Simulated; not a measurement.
# MgVCl2O (Cm): settings compared, part 2 of 2

The steps go on from the part before.

### 4 Single point, PBE, collinear spin, random start

File input.yaml:

```yaml
crystal:
  lattice:
    - [6.6203369699, -1.9615760065, 0.0]
    - [6.6203369699, 1.9615760065, 0.0]
    - [-1.3957237544, 0.0, 4.0863273679]
  atoms:
    - { symbol: V, position: [0.0014305, 0.0014305, 0.978458], spin: -1.19 }
    - { symbol: Cl, position: [0.630228, 0.630228, 0.111547] }
    - { symbol: Cl, position: [0.367776, 0.367776, 0.846483] }
    - { symbol: Mg, position: [0.490922, 0.490922, 0.466429] }
    - { symbol: O, position: [0.9960985, 0.9960985, 0.473592] }
hamiltonian:
  xc: pbe
  pseudopotentials: { kind: paw }
magnetization:
  spin_polarized: true
kpoints:
  mp_grid: { grid: [7, 7, 7] }
scf:
  occupations: { method: fermi_dirac, width: 0.05 }
output:
  forces: true
  stress: true
  eigenvalues: true
```

Potentials or basis: built-in PAW.

The run is started by

```
$ dft run input.yaml --threads 2 --pin off --max-ram 5632MiB --backend cpu --events-out ev --progress --plain --runs-dir out
```

The log of the run:

```text
Warning: RAYON_NUM_THREADS=2 ignored (pool sized by the plan → 2); use --threads N
Engine: dft, aarch64-unknown-linux-gnu
Pseudopotentials: kind: paw
Pseudopotential: V, paw, valence charge 13, recommended cutoff 420 eV (normal), V.paw
Pseudopotential: Cl, paw, valence charge 7, recommended cutoff 420 eV (normal), Cl.paw
Pseudopotential: Mg, paw, valence charge 10, recommended cutoff 420 eV (normal), Mg.paw
Pseudopotential: O, paw, valence charge 6, recommended cutoff 420 eV (normal), O.paw
Functional definition: PBE
  parameter kappa = 0.804
  parameter beta = 0.06672455060314922
  exchange = pbe_x(kappa = kappa, mu = beta*pi^2/3)
  correlation = pbe_c(beta = beta)
Crystal: 5 atoms, lattice volume = 106.132 Å³
Basis set: ecut = 420 eV, 2089 PW (Γ), exchange–correlation on 96×96×60 points (8 copies of the dense FFT grid, shifted against one another)
Bands: 28, of which v1, the nominal top of the filled ones, is band 22 counted from 1 (21 counted from 0)
Symmetry: 2 space group operations
Space group: Cm (ITA 8), of the structure as read, at distance tolerance 4.7e-5 Å
Magnetic group: BNS 8.32 (UNI 39), of the structure as read, at distance tolerance 4.7e-5 Å
k-points: 100 of 343 (time reversal used)
Non-local potential: V, projectors of the file, l = 0: 3, l = 1: 2, l = 2: 3, l = 3: 1
[... 41 lines left out ...]
  E_kinetic    = 908.120511
  E_local      = -5492.109330  (includes V_loc(G=0)·N_el)
  E_nonlocal   = 161.040016
  E_hartree    = 2253.769556
  E_xc         = -446.192234
  E_vxc        = -539.113865  (∫ρ·V_xc dr)
  E_paw        = -2886.070839  (= ΣΔE_a)
  E_vpaw       = -261.108698  (= ΣTr[D̂ρ^β])
  E_aug_tail   = 0.002908  (compensation charges beyond the density's cutoff)
  E_ewald      = -2066.556588
  E_smearing   = -0.000466  (= −TS)
  E_closure    = 0.000000  (closes the sum)
  Σ components = -7567.996465   (vs F -7567.996465, Δ=0.00e0)
--- Forces (eV/Å), atoms counted from 1 ---
  atom   1  V      0.01280000     0.00000000     0.01478826
  atom   2  Cl    -0.27701582    -0.00000000    -0.12487264
  atom   3  Cl     0.23639308     0.00000000     0.06546902
  atom   4  Mg     0.04155422     0.00000000     0.04364357
  atom   5  O     -0.01373479     0.00000000     0.00097343
  max |Σ_I F_I| component: 3.31e-6 eV/Å
--- Stress (GPa, compression-positive) ---
       -1.232464       0.000000       0.214050
        0.000000      -2.391839      -0.000000
        0.214050      -0.000000      -1.912281
  P = ⅓ Tr σ = -1.8455 GPa (-18.455 kbar)
--- Band table (eV; the first three rows and the last of 200) ---
  k-point 0 ↑: bands = ["-70.6475", "-56.7980", "-37.4712", "-37.4614", "-37.2860", "-30.9030", "-30.6985", "-30.5804", "-12.8849", "-11.3473", "-10.9203", "-0.8754", "0.1174", "0.4355", "0.5571", "0.8466", "1.4097", "1.8394", "2.2192", "2.5538", "7.2118", "7.2757", "7.3142", "8.0043", "8.1897", "8.1930", "10.3572", "11.1638"]
  k-point 1 ↑: bands = ["-70.6475", "-56.7980", "-37.4712", "-37.4614", "-37.2860", "-30.9030", "-30.6984", "-30.5827", "-12.8353", "-11.3473", "-10.9197", "-0.8653", "0.0376", "0.4672", "0.5822", "0.6038", "1.4751", "1.7238", "1.8672", "2.6252", "7.2505", "7.4603", "7.7232", "8.0173", "8.2641", "8.4133", "10.6022", "11.1259"]
  k-point 2 ↑: bands = ["-70.6475", "-56.7980", "-37.4714", "-37.4613", "-37.2859", "-30.9030", "-30.6982", "-30.5880", "-12.7181", "-11.3510", "-10.9193", "-0.8649", "-0.1131", "0.2760", "0.5438", "0.6653", "1.1609", "1.4445", "1.4854", "2.7576", "7.2690", "7.8861", "8.0486", "8.3953", "8.6057", "8.9338", "10.4293", "11.4510"]
  k-point 99 ↓: bands = ["-70.6501", "-59.3082", "-37.4774", "-37.4617", "-37.2884", "-33.3383", "-33.2205", "-33.0901", "-12.6969", "-11.3472", "-10.9285", "-1.0359", "-0.5907", "-0.0805", "0.3136", "0.4127", "0.7415", "1.0321", "1.3593", "2.4800", "4.9295", "5.6080", "6.0433", "6.7924", "7.8265", "9.1617", "10.6281", "11.2112"]
```

Wall time 41 s (2 threads of Arm Neoverse V2, shared host); peak memory 0.7 GiB.

What came out:

```
Free energy            : -7567.9965 eV
Pressure               : -1.8 GPa
Largest force          : 0.304 eV/Å
Band gap on the k mesh : 0.52 eV, indirect (least direct gap 0.65 eV)
Net moment             : -3.00 μB per cell
Absolute moment        : 3.11 μB per cell
Site moments           : V -2.18; Cl -0.00; Mg -0.00; O -0.05 μB
```

Forces on the atoms (eV/Å):
```
V    0.013  0.000  0.015
Cl  -0.277  0.000 -0.125
Cl   0.236  0.000  0.065
Mg   0.042  0.000  0.044
O   -0.014  0.000  0.001
```

Caveat: odd divisions of the mesh miss points on the zone boundary, where band edges often lie, so the gap on the mesh can be too wide. PBE gaps usually lie below the measured ones, often by a third to a half.

### 5 Relaxation of cell and atoms, PBEsol, collinear spin, ferromagnetic start

Edit input.yaml of step 4 so:

```diff
@@ -6,3 +6,3 @@
   atoms:
-    - { symbol: V, position: [0.0014305, 0.0014305, 0.978458], spin: -1.19 }
+    - { symbol: V, position: [0.0014305, 0.0014305, 0.978458], spin: 2.0 }
     - { symbol: Cl, position: [0.630228, 0.630228, 0.111547] }
@@ -12,3 +12,3 @@
 hamiltonian:
-  xc: pbe
+  xc: pbesol
   pseudopotentials: { kind: paw }
@@ -24 +24,5 @@
   eigenvalues: true
+relax:
+  f_tol: 0.01
+  max_steps: 40
+  cell: { stress_tol: 0.05 }
```

The run is started by

```
$ dft run input.yaml --threads 2 --pin off --max-ram 5632MiB --backend cpu --events-out ev --progress --plain --runs-dir out
```

It took 7.3 min on 2 threads of Arm Neoverse V2, shared host; peak memory 0.78 GiB.

Results (log left out):

```
Free energy                            : -7484.9892 eV
Relaxed volume                         : 19.22 Å³/atom
Relaxed cell                           : a = 6.583 Å, b = 6.583 Å, c = 4.202 Å, α = 108.58°, β = 108.58°, γ = 34.05°
Space group after relaxing (to 0.05 Å) : Immm (No. 71)
Energy gained by relaxing              : 22.5 meV/atom
Ionic steps                            : 11
Pressure after relaxing                : 0.0 GPa
Band gap on the k mesh                 : 0.25 eV, indirect (least direct gap 0.41 eV)
Net moment                             : 3.00 μB per cell
Absolute moment                        : 3.11 μB per cell
Site moments                           : V +2.10; Cl +0.01; Mg +0.00; O +0.06 μB
```

Step by step:
```tsv
step	energy change (eV)	largest force (eV/Å)	volume (Å³)
1	0.0000	0.6001	106.13
2	-0.0947	0.0937	103.06
3	-0.1109	0.0495	100.01
4	-0.1148	0.0170	99.62
5	-0.1159	0.0011	98.69
6	-0.1164	0.0040	98.06
7	-0.1119	0.0040	98.06
8	-0.1147	0.0151	95.47
9	-0.1141	0.0255	96.17
10	-0.1142	0.0008	96.12
11	-0.1126	0.0008	96.12
```

Final structure:
```
V Cl Mg O
1.0
     6.29383   -1.92745   -0.05845
     6.29383    1.92745   -0.05845
    -1.36297    0.00000    3.97435
V Cl Mg O
1 2 1 1
Direct
  0.99724 0.99724 0.97525
  0.63116 0.63116 0.10894
  0.36339 0.36339 0.84163
  0.49735 0.49735 0.47536
  0.99731 0.99731 0.47533
```

Levels at points of the mesh, in eV from the valence-band top:
Spin up:
```tsv
k point	band 19	band 20	band 21	band 22	band 23	band 24	band 25	band 26	band 27	band 28
(0.00, 0.00, 0.00)	-4.27	-4.04	-1.72	-1.42	-0.81	0.60	0.63	0.91	3.95	4.35
```
Spin down:
```csv
k point,band 18,band 19,band 20,band 21,band 22,band 23
"(0.00, 0.00, 0.00)",-4.59,-4.20,-3.92,0.73,0.84,1.09
```

Caveat: odd divisions of the mesh miss points on the zone boundary, where band edges often lie, so the gap on the mesh can be too wide; the plane-wave basis is chosen anew once the cell has moved, so the energies of steps on either side of that aren't comparable; the PAW data sets come from PBE, with cores solved anew for the run's functional, which leaves a small shift of forces and pressure.

### 6 Relaxation of cell and atoms, PBEsol, collinear spin, ferromagnetic start, target pressure 2 GPa, at which the enthalpy is minimised

Edit input.yaml of step 5 so:

```diff
@@ -27,2 +27,2 @@
   max_steps: 40
-  cell: { stress_tol: 0.05 }
+  cell: { stress_tol: 0.05, p_target: 2.0 }
```

Potentials or basis: built-in PAW.

The run is started by

```
$ dft run input.yaml --threads 2 --pin off --max-ram 5632MiB --backend cpu --events-out ev --progress --plain --runs-dir out
```

Wall time 5.8 min (2 threads of Arm Neoverse V2, shared host); peak memory 0.77 GiB.

It converged, with:

| Property | Result |
| --- | --- |
| Free energy | -7484.9384 eV |
| Relaxed volume | 16.61 Å³/atom |
| Relaxed cell | a = 5.903 Å, b = 5.903 Å, c = 4.178 Å, α = 110.73°, β = 110.73°, γ = 37.98° |
| Space group after relaxing (to 0.05 Å) | Immm (No. 71) |
| Energy change on relaxing (the enthalpy is what falls) | -12.3 meV/atom |
| Ionic steps | 10 |
| Pressure after relaxing | 2.0 GPa |
| Band gap on the k mesh | 0.24 eV, indirect (least direct gap 0.44 eV) |
| Net moment | 3.00 μB per cell |
| Absolute moment | 3.11 μB per cell |
| Site moments | V +2.08; Cl +0.01; Mg +0.00; O +0.06 μB |

Step by step:
```tsv
step	energy change (eV)	largest force (eV/Å)	volume (Å³)
1	0.0000	0.6001	106.13
2	-0.1123	0.0713	97.23
3	-0.0927	0.0628	89.30
4	-0.0728	0.1484	84.63
5	-0.0541	0.0377	82.09
6	-0.0713	0.0184	83.33
7	-0.0730	0.0013	83.44
8	-0.0663	0.0016	83.44
9	-0.0621	0.0013	83.06
10	-0.0617	0.0013	83.06
```

Final structure:
```xyz
5
Lattice="5.5735 -1.9205 -0.2952 5.5735 1.9205 -0.2952 -1.3573 0.0000 3.9519" Properties=species:S:1:pos:R:3 pbc="T T T"
V    -1.3539    0.0000    3.8559
Cl    7.0658    0.0000    0.1203
Cl    2.7305    0.0000    3.0491
Mg    4.8982    0.0000    1.5847
O    10.4719    0.0000    1.2895
```

Levels at points of the mesh, in eV from the valence-band top:
Spin up:
```csv
k point,band 20,band 21,band 22,band 23,band 24,band 25,band 26,band 27
"(0.00, 0.00, 0.00)",-3.77,-1.79,-1.34,-0.83,0.51,0.63,1.02,3.51
```
Spin down:
```tsv
k point	band 17	band 18	band 19	band 20	band 21	band 22	band 23	band 24
(0.00, 0.00, 0.00)	-5.36	-4.59	-4.21	-3.65	0.64	0.94	1.22	1.71
```

Caveat: the volume moved by over 15 %; odd divisions of the mesh miss points on the zone boundary, where band edges often lie, so the gap on the mesh can be too wide; the plane-wave basis is chosen anew once the cell has moved, so the energies of steps on either side of that aren't comparable; the PAW data sets come from PBE, with cores solved anew for the run's functional, which leaves a small shift of forces and pressure. PBEsol gaps usually lie below the measured ones, often by a third to a half.

### 7 The runs side by side

| task | level | spin | cell | target pressure (GPa) | gap on the mesh (eV) | pressure (GPa) | moment (μB) | largest force (eV/Å) |
| --- | --- | --- | --- | --- | --- | --- | --- | --- |
| single point | PBE | off | as given | - | none | -4.6 | - | 0.39 |
| single point | PBE | collinear, ferromagnetic start | as given | - | 0.52 | -1.8 | 3.00 | 0.30 |
| single point | PBE | collinear, random start | as given | - | 0.52 | -1.8 | 3.00 | 0.30 |
| relaxation of cell and atoms | PBEsol | collinear, ferromagnetic start | relaxed | 0 | 0.25 | 0.0 | 3.00 | - |
| relaxation of cell and atoms | PBEsol | collinear, ferromagnetic start | relaxed to 2 GPa | 2 | 0.24 | 2.0 | 3.00 | - |

Alike in all rows: potentials or basis built-in PAW; k mesh 7 × 7 × 7; cutoff (eV) 420; smearing fermi-dirac 0.05 eV.

On the cell as given the gap runs from zero (PBE) to 0.52 eV (PBE).

Caveats: odd divisions of the mesh miss points on the zone boundary, where band edges often lie, so the gap on the mesh can be too wide (some runs); the plane-wave basis is chosen anew once the cell has moved, so the energies of steps on either side of that aren't comparable (some runs); the PAW data sets come from PBE, with cores solved anew for the run's functional, which leaves a small shift of forces and pressure (some runs); an odd number of electrons without spin polarisation forces a metal (some runs); a magnetic or distorted state may lie lower (some runs); semilocal functionals often make such compounds metallic where correlation or magnetic order opens a gap, which also shifts bond lengths (some runs); the volume moved by over 15 % (some runs).

Total energies depend on the potentials used, so only differences within one code and one set of settings carry meaning.
